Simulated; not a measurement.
**C4H7F3: one molecule under many settings**

How do the results and run time of C4H7F3 respond when the settings are drawn wide?

Method: the settings change from run to run; program: unnamed code, Gaussian basis.

## Step 1: The relaxed structure

The structure was relaxed beforehand with PBE0-D4 in a triple-zeta def2 set.

14 atoms, charge 0, spin multiplicity 1.

Atoms are counted from 1 here; the program's logs count them from 0.

Bond lengths: C1–C2 1.520 Å, C1–H8 1.092 Å, C1–H9 1.091 Å, C1–H10 1.092 Å, C2–C3 1.512 Å, C2–H11 1.093 Å, C2–H12 1.094 Å, C3–F4 1.385 Å, C3–C5 1.516 Å, C3–H13 1.095 Å, C5–F6 1.357 Å, C5–F7 1.352 Å, C5–H14 1.094 Å. Angles: C2–C1–H8 111.9°, C2–C1–H9 110.4°, C2–C1–H10 111.2°, H8–C1–H9 107.2°, H8–C1–H10 108.3°, H9–C1–H10 107.8°, C1–C2–C3 114.5°, C1–C2–H11 110.7°, C1–C2–H12 110.1°, C3–C2–H11 107.8°, C3–C2–H12 106.8°, H11–C2–H12 106.6°, C2–C3–F4 110.0°, C2–C3–C5 114.3°, C2–C3–H13 110.8°, F4–C3–C5 106.3°, F4–C3–H13 107.5°, C5–C3–H13 107.7° and more.

Coordinates:

```
C     0.30562   -1.60290   -0.23339
C    -0.75495   -0.53915   -0.46833
C    -0.60772    0.69459    0.39322
F    -0.72868    0.35457    1.73030
C     0.72747    1.39896    0.25232
F     0.95477    1.67243   -1.05750
F     0.69719    2.57645    0.91671
H     1.29582   -1.26827   -0.55106
H     0.07173   -2.50427   -0.80216
H     0.35952   -1.87918    0.82137
H    -0.75564   -0.21856   -1.51365
H    -1.74877   -0.94836   -0.26570
H    -1.39335    1.42328    0.16546
H     1.56409    0.81120    0.64119
```

## Step 2: r2SCAN/6-31G

Options: a point charge of 2.00 e beside it, D3(BJ) dispersion, high accuracy, the search for lower states set to full.

The input, in.yaml:

```yaml
crystal:
  periodic: [false, false, false]
  atoms:
    - {symbol: C, position_ang: [0.305622, -1.602897, -0.233387]}
    - {symbol: C, position_ang: [-0.754954, -0.539146, -0.468326]}
    - {symbol: C, position_ang: [-0.607717, 0.694587, 0.393221]}
    - {symbol: F, position_ang: [-0.728682, 0.354574, 1.730301]}
    - {symbol: C, position_ang: [0.727469, 1.398964, 0.252322]}
    - {symbol: F, position_ang: [0.954768, 1.672430, -1.057501]}
    - {symbol: F, position_ang: [0.697186, 2.576451, 0.916714]}
    - {symbol: H, position_ang: [1.295824, -1.268269, -0.551061]}
    - {symbol: H, position_ang: [0.071732, -2.504265, -0.802162]}
    - {symbol: H, position_ang: [0.359523, -1.879183, 0.821370]}
    - {symbol: H, position_ang: [-0.755642, -0.218561, -1.513647]}
    - {symbol: H, position_ang: [-1.748771, -0.948363, -0.265698]}
    - {symbol: H, position_ang: [-1.393352, 1.423275, 0.165462]}
    - {symbol: H, position_ang: [1.564094, 0.811204, 0.641191]}
basis:
  gaussian: {orbitals: 6-31G, point_charges: [{charge: 2.00, position_ang: [6.216, 0.328, 0.203]}]}
hamiltonian: {xc: {name: r2SCAN}, dispersion: d3bj}
accuracy: high
scf: {lower_state_search: full}
```

Command:

```console
$ dft run in.yaml --threads 4 --pin off --events-out ev --progress --plain --max-ram 11315MiB
```

The log of the run:

```text
Warning: the engine holds no damping parameters fitted to this dispersion correction and functional, so the run takes those fitted to r2scan beside the three-body term, which d3bj leaves out (hamiltonian.dispersion, under Limitations)
Functional definition: r2SCAN
  name "r2SCAN"
  cite "Furness, Kaplan, Ning, Perdew & Sun, J. Phys. Chem. Lett. 11, 8208 (2020) doi:10.1021/acs.jpclett.0c02405"
  cite "Furness, Kaplan, Ning, Perdew & Sun, J. Phys. Chem. Lett. 11, 9248 (2020) doi:10.1021/acs.jpclett.0c03077"
  parent r2scan
  parameter k0 = 0.174
  parameter k1 = 0.065
  parameter a1 = 4.9479
  exchange = r2scan_x(k0 = k0, k1 = k1, a1 = a1)
  correlation = r2scan_c
2035 factors; integrals over basis functions are off by at most 4.1e-9 eV
mean field evaluation 1: about -12398.2929 eV, gradient 5.0e1 eV
mean field evaluation 2: about -12398.2572 eV, gradient 5.0e1 eV
mean field evaluation 4: about -12403.7268 eV, gradient 5.2e0 eV
mean field evaluation 8: about -12403.7822 eV, gradient 5.2e-1 eV
mean field evaluation 16: about -12403.7828 eV, gradient 2.3e-5 eV
mean field -12403.78275417 eV, -455.8306086299 hartree, gradient 4.8e-8 eV, S^2 0.000000; 0 other end points of the search recorded, 0 dependent functions left out
reference -12403.78275465 eV, -455.8306086476 hartree; 29, 29 occupied and 48, 48 virtual orbitals, 2035 factors
Total energy: -12403.85943032 eV, -455.8334264265 hartree
```

It took 5.5 s on 4 threads of Arm Neoverse V2, shared host; peak memory 0.32 GiB.

## Step 3: B97/def2-mTZVPP

This run has unrestricted orbitals.

in.yaml, as its differences from that of step 2:

```diff
@@ -18,5 +18,4 @@
 basis:
-  gaussian: {orbitals: 6-31G, point_charges: [{charge: 2.00, position_ang: [6.216, 0.328, 0.203]}]}
-hamiltonian: {xc: {name: r2SCAN}, dispersion: d3bj}
-accuracy: high
-scf: {lower_state_search: full}
+  gaussian: {orbitals: def2-mTZVPP}
+magnetization: {spin_polarized: true, initial_magnetization: 0}
+hamiltonian: {xc: {name: B97}}
```

Same command.

The log of the run, shortened:

```text
Functional definition: B97
  name "B97"
  cite "Becke, J. Chem. Phys. 107, 8554 (1997) doi:10.1063/1.475007"
[...]
      + integral(e_c_pw_opposite_spin*poly(b97_u_opposite, cos0, cos1, cos2))
1598 factors; their error is unknown
[...]
mean field -12413.68672584 eV, -456.1945728754 hartree, gradient 4.2e-5 eV, S^2 0.000000; 0 other end points of the search recorded, 0 dependent functions left out
reference -12413.68674573 eV, -456.1945736063 hartree; 29, 29 occupied and 154, 154 virtual orbitals, 1598 factors
Total energy: -12413.68674573 eV, -456.1945736063 hartree
```

Run time: 9 s. Hardware: 4 threads of Arm Neoverse V2, shared host; peak memory 0.77 GiB.

⟨S²⟩ 0.000.

## Step 4: r2SCAN0/def2-TZVPP

Options: atoms shaken by 0.15 Å, D3(BJ) with three-body dispersion.

The input, in.yaml:

```yaml
crystal:
  periodic: [false, false, false]
  atoms:
    - {symbol: C, position_ang: [0.666519, -1.659364, -0.388839]}
    - {symbol: C, position_ang: [-0.601577, -0.653163, -0.269886]}
    - {symbol: C, position_ang: [-0.556727, 0.555225, 0.545827]}
    - {symbol: F, position_ang: [-0.686044, 0.309468, 2.068680]}
    - {symbol: C, position_ang: [0.866146, 1.284345, 0.101167]}
    - {symbol: F, position_ang: [1.068311, 1.507953, -1.183196]}
    - {symbol: F, position_ang: [0.850089, 2.720248, 1.066119]}
    - {symbol: H, position_ang: [1.400068, -1.124316, -0.643917]}
    - {symbol: H, position_ang: [0.282870, -2.333822, -0.757594]}
    - {symbol: H, position_ang: [0.668777, -1.687578, 0.704113]}
    - {symbol: H, position_ang: [-0.792348, -0.219875, -1.235461]}
    - {symbol: H, position_ang: [-1.506029, -0.848314, -0.221194]}
    - {symbol: H, position_ang: [-1.237354, 1.411402, 0.047904]}
    - {symbol: H, position_ang: [1.648519, 0.778764, 0.638735]}
basis:
  gaussian: {orbitals: def2-TZVPP}
hamiltonian: {xc: {name: r2SCAN0}, dispersion: d3bjatm}
output: {forces: true}
```

The command is unchanged.

The log of the run, shortened:

```text
Functional definition: r2SCAN0
  name "r2SCAN0"
  cite "Bursch, Neugebauer, Ehlert & Grimme, J. Chem. Phys. 156, 134105 (2022) doi:10.1063/5.0086040"
  cite "Furness, Kaplan, Ning, Perdew & Sun, J. Phys. Chem. Lett. 11, 8208 (2020) doi:10.1021/acs.jpclett.0c02405"
  cite "Furness, Kaplan, Ning, Perdew & Sun, J. Phys. Chem. Lett. 11, 9248 (2020) doi:10.1021/acs.jpclett.0c03077"
  parent r2scan
[...]
1601 factors; their error is unknown
[...]
mean field -12404.09694114 eV, -455.8421547878 hartree, gradient 3.1e-5 eV, S^2 0.000000; 0 other end points of the search recorded, 0 dependent functions left out
[...]
reference -12404.09694933 eV, -455.8421550889 hartree; 29, 29 occupied and 286, 286 virtual orbitals, 1601 factors
Total energy: -12404.18185699 eV, -455.8452753879 hartree
Atom 0 at     0.666519    -1.659364    -0.388839 Å, force    -2.907505    10.754160    11.661480 eV/Å
[...]
Atom 4 at     0.866146     1.284345     0.101167 Å, force    -1.693173     1.584696     5.055036 eV/Å
Atom 5 at     1.068311     1.507953    -1.183196 Å, force    -0.652992     0.162123     1.570612 eV/Å
Atom 6 at     0.850089     2.720248     1.066119 Å, force     0.060903    -3.556388    -3.197512 eV/Å
Atom 7 at     1.400068    -1.124316    -0.643917 Å, force     5.695923     3.229831    -2.942146 eV/Å
Atom 8 at     0.282870    -2.333822    -0.757594 Å, force    -5.318773   -12.627667    -7.015288 eV/Å
Atom 9 at     0.668777    -1.687578     0.704113 Å, force     1.111372    -1.532395    -0.051051 eV/Å
Atom 10 at    -0.792348    -0.219875    -1.235461 Å, force     0.823493     0.680156    -1.063185 eV/Å
Atom 11 at    -1.506029    -0.848314    -0.221194 Å, force    -8.301567    -4.508517     1.447066 eV/Å
Atom 12 at    -1.237354     1.411402     0.047904 Å, force     0.441344    -2.206332     2.379210 eV/Å
Atom 13 at     1.648519     0.778764     0.638735 Å, force     0.850647     0.334639    -0.457926 eV/Å
Dipole moment:    -0.088023    -0.685545    -0.670702 e Å
```

Run time: 10 s. Hardware: 4 threads of Arm Neoverse V2, shared host; peak memory 1.1 GiB.

Largest force 16.127 eV/Å, dipole 4.63 D.

## Step 5: revPBE/def2-TZVPP

This run has atoms shaken by 0.08 Å, D3(BJ) with three-body dispersion, high accuracy.

The input, in.yaml:

```yaml
crystal:
  periodic: [false, false, false]
  atoms:
    - {symbol: C, position_ang: [0.311553, -1.534628, -0.117840]}
    - {symbol: C, position_ang: [-0.669449, -0.426305, -0.450749]}
    - {symbol: C, position_ang: [-0.621514, 0.690509, 0.440228]}
    - {symbol: F, position_ang: [-0.764359, 0.401849, 1.744337]}
    - {symbol: C, position_ang: [0.683300, 1.430054, 0.269897]}
    - {symbol: F, position_ang: [0.823529, 1.653415, -1.032954]}
    - {symbol: F, position_ang: [0.608737, 2.464386, 0.905220]}
    - {symbol: H, position_ang: [1.244839, -1.211637, -0.542257]}
    - {symbol: H, position_ang: [0.081601, -2.469705, -0.689316]}
    - {symbol: H, position_ang: [0.468615, -2.021543, 0.865840]}
    - {symbol: H, position_ang: [-1.003548, -0.254597, -1.405575]}
    - {symbol: H, position_ang: [-1.763007, -0.949452, -0.377856]}
    - {symbol: H, position_ang: [-1.422409, 1.429734, 0.173646]}
    - {symbol: H, position_ang: [1.411644, 0.726022, 0.660769]}
basis:
  gaussian: {orbitals: def2-TZVPP}
hamiltonian: {xc: {name: revPBE}, dispersion: d3bjatm}
accuracy: high
output: {forces: true}
```

Same command.

The log of the run, shortened:

```text
Functional definition: revPBE
  name "revPBE"
  cite "Zhang & Yang, Phys. Rev. Lett. 80, 890 (1998) doi:10.1103/PhysRevLett.80.890"
  cite "Perdew, Burke & Ernzerhof, Phys. Rev. Lett. 77, 3865 (1996) doi:10.1103/PhysRevLett.77.3865"
[...]
5697 factors; integrals over basis functions are off by at most 3.9e-8 eV
[...]
mean field -12411.88521754 eV, -456.1283686666 hartree, gradient 2.7e-8 eV, S^2 0.000000; 0 other end points of the search recorded, 0 dependent functions left out
[...]
reference -12411.88522241 eV, -456.1283688456 hartree; 29, 29 occupied and 286, 286 virtual orbitals, 5697 factors
Total energy: -12412.60483984 eV, -456.1548142983 hartree
Atom 0 at     0.311553    -1.534628    -0.117840 Å, force     0.395413    -1.804275    -1.741161 eV/Å
Atom 1 at    -0.669449    -0.426305    -0.450749 Å, force    -3.979390    -5.005213     2.628391 eV/Å
[...]
Atom 4 at     0.683300     1.430054     0.269897 Å, force    -1.099360    -7.072654    -1.451713 eV/Å
Atom 5 at     0.823529     1.653415    -1.032954 Å, force     0.998966     0.717304    -2.515189 eV/Å
Atom 6 at     0.608737     2.464386     0.905220 Å, force     0.506893     7.868684     4.356377 eV/Å
Atom 7 at     1.244839    -1.211637    -0.542257 Å, force     1.190735    -0.096043     0.095892 eV/Å
Atom 8 at     0.081601    -2.469705    -0.689316 Å, force    -0.110671     0.596993    -0.194429 eV/Å
Atom 9 at     0.468615    -2.021543     0.865840 Å, force    -0.429334     1.290264     0.235259 eV/Å
Atom 10 at    -1.003548    -0.254597    -1.405575 Å, force     1.058938     1.100575    -3.207413 eV/Å
Atom 11 at    -1.763007    -0.949452    -0.377856 Å, force     1.464002     0.740870     1.150504 eV/Å
Atom 12 at    -1.422409     1.429734     0.173646 Å, force     0.232286    -0.205423     0.063187 eV/Å
Atom 13 at     1.411644     0.726022     0.660769 Å, force     1.352951     0.012255    -0.033200 eV/Å
Dipole moment:    -0.018983    -0.233339    -0.169015 e Å
```

Wall time 35 s (4 threads of Arm Neoverse V2, shared host); peak memory 3.1 GiB.

Largest force 9.008 eV/Å, dipole 1.39 D.

(Part 1 of 2 ends here.)
